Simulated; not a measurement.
# AlH5OSi2: one molecule under many settings, part 2 of 2

Gaussian basis; the settings change from run to run.

### 6 r2SCAN50/aug-cc-pVDZ

Options: multiplicity 3, D4 dispersion, relativity set to scalar.

Contents of in.yaml:

```yaml
crystal:
  periodic: [false, false, false]
  atoms:
    - {symbol: Si, position_ang: [-0.652872, 1.717149, -1.334657]}
    - {symbol: Al, position_ang: [-0.124859, -0.148912, 0.162821]}
    - {symbol: O, position_ang: [1.392711, -0.965349, 0.434276]}
    - {symbol: Si, position_ang: [0.478649, -1.877681, 1.520934]}
    - {symbol: H, position_ang: [-1.763793, 1.326677, -2.244903]}
    - {symbol: H, position_ang: [-1.100139, 2.886408, -0.529326]}
    - {symbol: H, position_ang: [0.526487, 2.112827, -2.150206]}
    - {symbol: H, position_ang: [0.403260, -3.327561, 1.186951]}
    - {symbol: H, position_ang: [0.928955, -1.769958, 2.936910]}
basis:
  gaussian: {orbitals: aug-cc-pVDZ}
magnetization: {spin_polarized: true, initial_magnetization: 2}
hamiltonian: {xc: {name: r2SCAN50}, dispersion: d4, pseudopotentials: {relativity: scalar}}
output: {forces: true}
```

Run with:

```bash
$ dft run in.yaml --threads 2 --pin off --events-out ev --progress --plain --max-ram 4352MiB
```

The program printed, shortened:

```text
Functional definition: r2SCAN50
  name "r2SCAN50"
  cite "Bursch, Neugebauer, Ehlert & Grimme, J. Chem. Phys. 156, 134105 (2022) doi:10.1063/5.0086040"
  cite "Furness, Kaplan, Ning, Perdew & Sun, J. Phys. Chem. Lett. 11, 8208 (2020) doi:10.1021/acs.jpclett.0c02405"
  cite "Furness, Kaplan, Ning, Perdew & Sun, J. Phys. Chem. Lett. 11, 9248 (2020) doi:10.1021/acs.jpclett.0c03077"
  parent r2scan
[...]
1467 factors; integrals over basis functions are off by at most 7.2e-4 eV
[...]
mean field -24515.84482144 eV, -900.9406797514 hartree, gradient 6.5e-7 eV, S^2 2.018529; 2 other end points of the search recorded, 0 dependent functions left out
[...]
reference -24515.84484958 eV, -900.9406807855 hartree; 28, 26 occupied and 121, 123 virtual orbitals, 1467 factors
Total energy: -24515.90569988 eV, -900.9429169929 hartree
Relativity: scalar
Atom 0 at    -0.652872     1.717149    -1.334657 Å, force    -0.463078    -0.286957     0.418529 eV/Å
Atom 1 at    -0.124859    -0.148912     0.162821 Å, force    -0.893896     2.544747    -2.009258 eV/Å
Atom 2 at     1.392711    -0.965349     0.434276 Å, force    -0.220228    -1.237694     1.175546 eV/Å
Atom 3 at     0.478649    -1.877681     1.520934 Å, force     2.049378    -1.340474     0.561560 eV/Å
Atom 4 at    -1.763793     1.326677    -2.244903 Å, force     0.029475     0.106307    -0.034793 eV/Å
Atom 5 at    -1.100139     2.886408    -0.529326 Å, force     0.008668     0.050996    -0.121061 eV/Å
Atom 6 at     0.526487     2.112827    -2.150206 Å, force     0.071094    -0.169688     0.129123 eV/Å
Atom 7 at     0.403260    -3.327561     1.186951 Å, force    -0.294876     0.143163    -0.083084 eV/Å
Atom 8 at     0.928955    -1.769958     2.936910 Å, force    -0.286536     0.189600    -0.036562 eV/Å
Dipole moment:    -0.167586    -0.284769     0.304454 e Å
```

Wall time 51 s (2 threads of Arm Neoverse V1, shared host); peak memory 0.62 GiB.

Largest force 3.363 eV/Å, dipole 2.16 D, ⟨S²⟩ 2.019.

### 7 HSE06/def2-TZVP

This run has unrestricted orbitals.

Edit in.yaml of step 6 so:

```diff
@@ -13,5 +13,5 @@
 basis:
-  gaussian: {orbitals: aug-cc-pVDZ}
-magnetization: {spin_polarized: true, initial_magnetization: 2}
-hamiltonian: {xc: {name: r2SCAN50}, dispersion: d4, pseudopotentials: {relativity: scalar}}
+  gaussian: {orbitals: def2-TZVP}
+magnetization: {spin_polarized: true, initial_magnetization: 0}
+hamiltonian: {xc: {name: HSE06}}
 output: {forces: true}
```

The command is unchanged.

The program printed, shortened:

```text
Functional definition: HSE06
  name "HSE06"
  cite "Heyd, Scuseria & Ernzerhof, J. Chem. Phys. 118, 8207 (2003) doi:10.1063/1.1564060"
  cite "Krukau, Vydrov, Izmaylov & Scuseria, J. Chem. Phys. 125, 224106 (2006) doi:10.1063/1.2404663"
  cite "Heyd & Scuseria, J. Chem. Phys. 120, 7274 (2004) doi:10.1063/1.1668634"
  cite "Ernzerhof & Perdew, J. Chem. Phys. 109, 3313 (1998) doi:10.1063/1.476928"
  cite "Perdew, Burke & Ernzerhof, Phys. Rev. Lett. 77, 3865 (1996) doi:10.1103/PhysRevLett.77.3865"
  parent pbe
[...]
  # The whole range is PBE's own exchange, as in plane waves. The composition of these papers is wPBEh.
[...]
1186 factors; their error is unknown
90 factors; integrals over basis functions are off by at most 1.1e-6 eV
[...]
Total energy: -24470.19533328 eV, -899.2630920038 hartree
Atom 0 at    -0.652872     1.717149    -1.334657 Å, force    -0.006410     0.017613    -0.013571 eV/Å
Atom 1 at    -0.124859    -0.148912     0.162821 Å, force    -0.011443     0.006842    -0.002524 eV/Å
Atom 2 at     1.392711    -0.965349     0.434276 Å, force     0.013233    -0.008615     0.003199 eV/Å
Atom 3 at     0.478649    -1.877681     1.520934 Å, force     0.003569    -0.019030     0.016205 eV/Å
Atom 4 at    -1.763793     1.326677    -2.244903 Å, force    -0.002641     0.000473    -0.002944 eV/Å
Atom 5 at    -1.100139     2.886408    -0.529326 Å, force    -0.001438     0.003539     0.000835 eV/Å
Atom 6 at     0.526487     2.112827    -2.150206 Å, force     0.002236     0.003975    -0.004612 eV/Å
Atom 7 at     0.403260    -3.327561     1.186951 Å, force     0.001184    -0.003575     0.000432 eV/Å
Atom 8 at     0.928955    -1.769958     2.936910 Å, force     0.001709    -0.001222     0.002978 eV/Å
Dipole moment:    -0.306641     0.225716    -0.110119 e Å
```

Run time: 8 s. Hardware: 2 threads of Arm Neoverse V1, shared host; peak memory 0.54 GiB.

Largest force 0.025 eV/Å, dipole 1.90 D, ⟨S²⟩ 0.000.

### 8 PBE0/def2-TZVPP

This run has charge +1, multiplicity 2, restricted open-shell orbitals, D3(BJ) dispersion, relativity set to scalar.

Edit in.yaml of step 7 so:

```diff
@@ -13,5 +13,5 @@
 basis:
-  gaussian: {orbitals: def2-TZVP}
-magnetization: {spin_polarized: true, initial_magnetization: 0}
-hamiltonian: {xc: {name: HSE06}}
-output: {forces: true}
+  gaussian: {orbitals: def2-TZVPP}
+total_charge: 1
+magnetization: {spin_polarized: false, initial_magnetization: 1}
+hamiltonian: {xc: {name: PBE0}, dispersion: d3bj, pseudopotentials: {relativity: scalar}}
```

Launched as before.

The program printed, shortened:

```text
Functional definition: PBE0
  name "PBE0"
  cite "Adamo & Barone, J. Chem. Phys. 110, 6158 (1999) doi:10.1063/1.478522"
  cite "Perdew, Burke & Ernzerhof, Phys. Rev. Lett. 77, 3865 (1996) doi:10.1103/PhysRevLett.77.3865"
  parent pbe
[...]
1328 factors; their error is unknown
[...]
mean field -24504.60475600 eV, -900.5276149653 hartree, gradient 4.9e-5 eV, S^2 0.750000; 1 other end points of the search recorded, 0 dependent functions left out
reference -24504.60479664 eV, -900.5276164589 hartree; 27, 26 occupied and 200, 201 virtual orbitals, 1328 factors
Total energy: -24504.76836313 eV, -900.5336274165 hartree
Relativity: scalar
```

It took 12 s on 2 threads of Arm Neoverse V1, shared host; peak memory 0.69 GiB.

### 9 wB97/cc-pVTZ-DK

This run has charge -1, multiplicity 2, atoms shaken by 0.15 Å, relativity set to scalar.

Contents of in.yaml:

```yaml
crystal:
  periodic: [false, false, false]
  atoms:
    - {symbol: Si, position_ang: [-0.499459, 1.582104, -1.382589]}
    - {symbol: Al, position_ang: [-0.102358, -0.211268, -0.141852]}
    - {symbol: O, position_ang: [1.506901, -0.990875, 0.401385]}
    - {symbol: Si, position_ang: [0.422120, -1.848506, 1.409370]}
    - {symbol: H, position_ang: [-1.751207, 1.286423, -2.437130]}
    - {symbol: H, position_ang: [-1.005053, 3.047642, -0.291761]}
    - {symbol: H, position_ang: [0.538833, 2.076146, -2.029361]}
    - {symbol: H, position_ang: [0.267778, -3.251225, 1.099794]}
    - {symbol: H, position_ang: [0.843612, -1.645569, 3.087684]}
basis:
  gaussian: {orbitals: cc-pVTZ-DK}
total_charge: -1
magnetization: {spin_polarized: true, initial_magnetization: 1}
hamiltonian: {xc: {name: wB97}, pseudopotentials: {relativity: scalar}}
```

Same command.

The program printed, shortened:

```text
Functional definition: wB97
  name "wB97"
  cite "Chai & Head-Gordon, J. Chem. Phys. 128, 084106 (2008) doi:10.1063/1.2834918"
  cite "Becke, J. Chem. Phys. 107, 8554 (1997) doi:10.1063/1.475007"
[...]
  # The coefficients of nought are those of the uniform gas.
[...]
      + integral(e_c_pw_opposite_spin*poly(b97_u_opposite, 1, cos1, cos2, cos3, cos4))
1275 factors; their error is unknown
451 factors; integrals over basis functions are off by at most 3.3e-5 eV
[...]
mean field -24526.77856206 eV, -901.3424873082 hartree, gradient 4.1e-5 eV, S^2 0.759267; 2 other end points of the search recorded, 0 dependent functions left out
reference -24526.77855100 eV, -901.3424869016 hartree; 28, 27 occupied and 174, 175 virtual orbitals, 1275 factors
Total energy: -24526.77855100 eV, -901.3424869016 hartree
Relativity: scalar
```

It took 31 s on 2 threads of Arm Neoverse V1, shared host; peak memory 0.71 GiB.

⟨S²⟩ 0.759.

### 10 revPBE/x2c-TZVPPall

Options: atoms shaken by 0.15 Å, D3(BJ) with three-body dispersion, relativity set to scalar.

Contents of in.yaml:

```yaml
crystal:
  periodic: [false, false, false]
  atoms:
    - {symbol: Si, position_ang: [-0.678593, 1.674510, -1.337579]}
    - {symbol: Al, position_ang: [-0.086858, -0.124661, 0.326063]}
    - {symbol: O, position_ang: [1.174941, -0.741288, 0.575959]}
    - {symbol: Si, position_ang: [0.409769, -1.962831, 1.454844]}
    - {symbol: H, position_ang: [-2.039991, 1.277828, -2.146673]}
    - {symbol: H, position_ang: [-1.184699, 2.792693, -0.487262]}
    - {symbol: H, position_ang: [0.629206, 2.194815, -2.144670]}
    - {symbol: H, position_ang: [0.577477, -3.371663, 1.347134]}
    - {symbol: H, position_ang: [0.965915, -1.822933, 2.831276]}
basis:
  gaussian: {orbitals: x2c-TZVPPall}
hamiltonian: {xc: {name: revPBE}, dispersion: d3bjatm, pseudopotentials: {relativity: scalar}}
```

Launched as before.

The program printed:

```text
Functional definition: revPBE
  name "revPBE"
  cite "Zhang & Yang, Phys. Rev. Lett. 80, 890 (1998) doi:10.1103/PhysRevLett.80.890"
  cite "Perdew, Burke & Ernzerhof, Phys. Rev. Lett. 77, 3865 (1996) doi:10.1103/PhysRevLett.77.3865"
  parameter kappa = 1.245
  parameter beta = 0.06672455060314922
  exchange = pbe_x(kappa = kappa, mu = beta*pi^2/3)
  correlation = pbe_c(beta = beta)
1317 factors; their error is unknown
mean field evaluation 1: about -24510.5215 eV, gradient 7.9e1 eV
mean field evaluation 2: about -24366.1374 eV, gradient 2.1e2 eV
mean field evaluation 4: about -24520.7407 eV, gradient 1.5e1 eV
mean field evaluation 8: about -24521.5063 eV, gradient 1.4e-1 eV
mean field evaluation 16: about -24521.4779 eV, gradient 1.6e-4 eV
mean field -24521.47792567 eV, -901.1476925138 hartree, gradient 5.1e-5 eV, S^2 0.000000; 0 other end points of the search recorded, 0 dependent functions left out
reference -24521.47798612 eV, -901.1476947351 hartree; 27, 27 occupied and 200, 200 virtual orbitals, 1317 factors
Total energy: -24521.89496022 eV, -901.1630182508 hartree
Relativity: scalar
```

Wall time 3.1 s (2 threads of Arm Neoverse V1, shared host).

### 11 The runs in one table

```csv
level,charge,multiplicity,geometry,functions,energy (eV),time
PBE0-DH/def2-SVPD,0,1,relaxed,135,-24458.451,53 s
r2SCAN0/x2c-TZVPPall,1,2,relaxed,227,-24517.311,25 s
SVWN5/aug-cc-pVTZ,-1,2,relaxed,311,-24376.663,40 s
RPBE/x2c-TZVPPall,0,3,shaken,227,-24473.580,38 s
r2SCAN50/aug-cc-pVDZ,0,3,relaxed,149,-24515.906,51 s
HSE06/def2-TZVP,0,1,relaxed,172,-24470.195,8 s
PBE0/def2-TZVPP,1,2,relaxed,227,-24504.768,12 s
wB97/cc-pVTZ-DK,-1,2,shaken,202,-24526.779,31 s
revPBE/x2c-TZVPPall,0,1,shaken,227,-24521.895,3.1 s
```

### 12 What came out

This closing draws on all 2 parts.

```
                                         quantity                       value
                                             runs                           9
                                         quickest  revPBE/x2c-TZVPPall, 3.1 s
                                          slowest     PBE0-DH/def2-SVPD, 53 s
spread of total energies, same state and geometry                     11.7 eV
                  dipole, same state and geometry              1.90 to 2.07 D
```

What this shows: PBE0-DH/def2-SVPD took 17 times as long as revPBE/x2c-TZVPPall. The jobs differ in tasks and options as well as level. Total energies at one charge and spin differ by 12 eV between levels, so only differences within one level mean anything. At the PBE0-D4/def2-TZVP geometry and in the same state, runs without warnings or point charges leave forces up to 0.89 eV/Å (PBE0-DH/def2-SVPD).
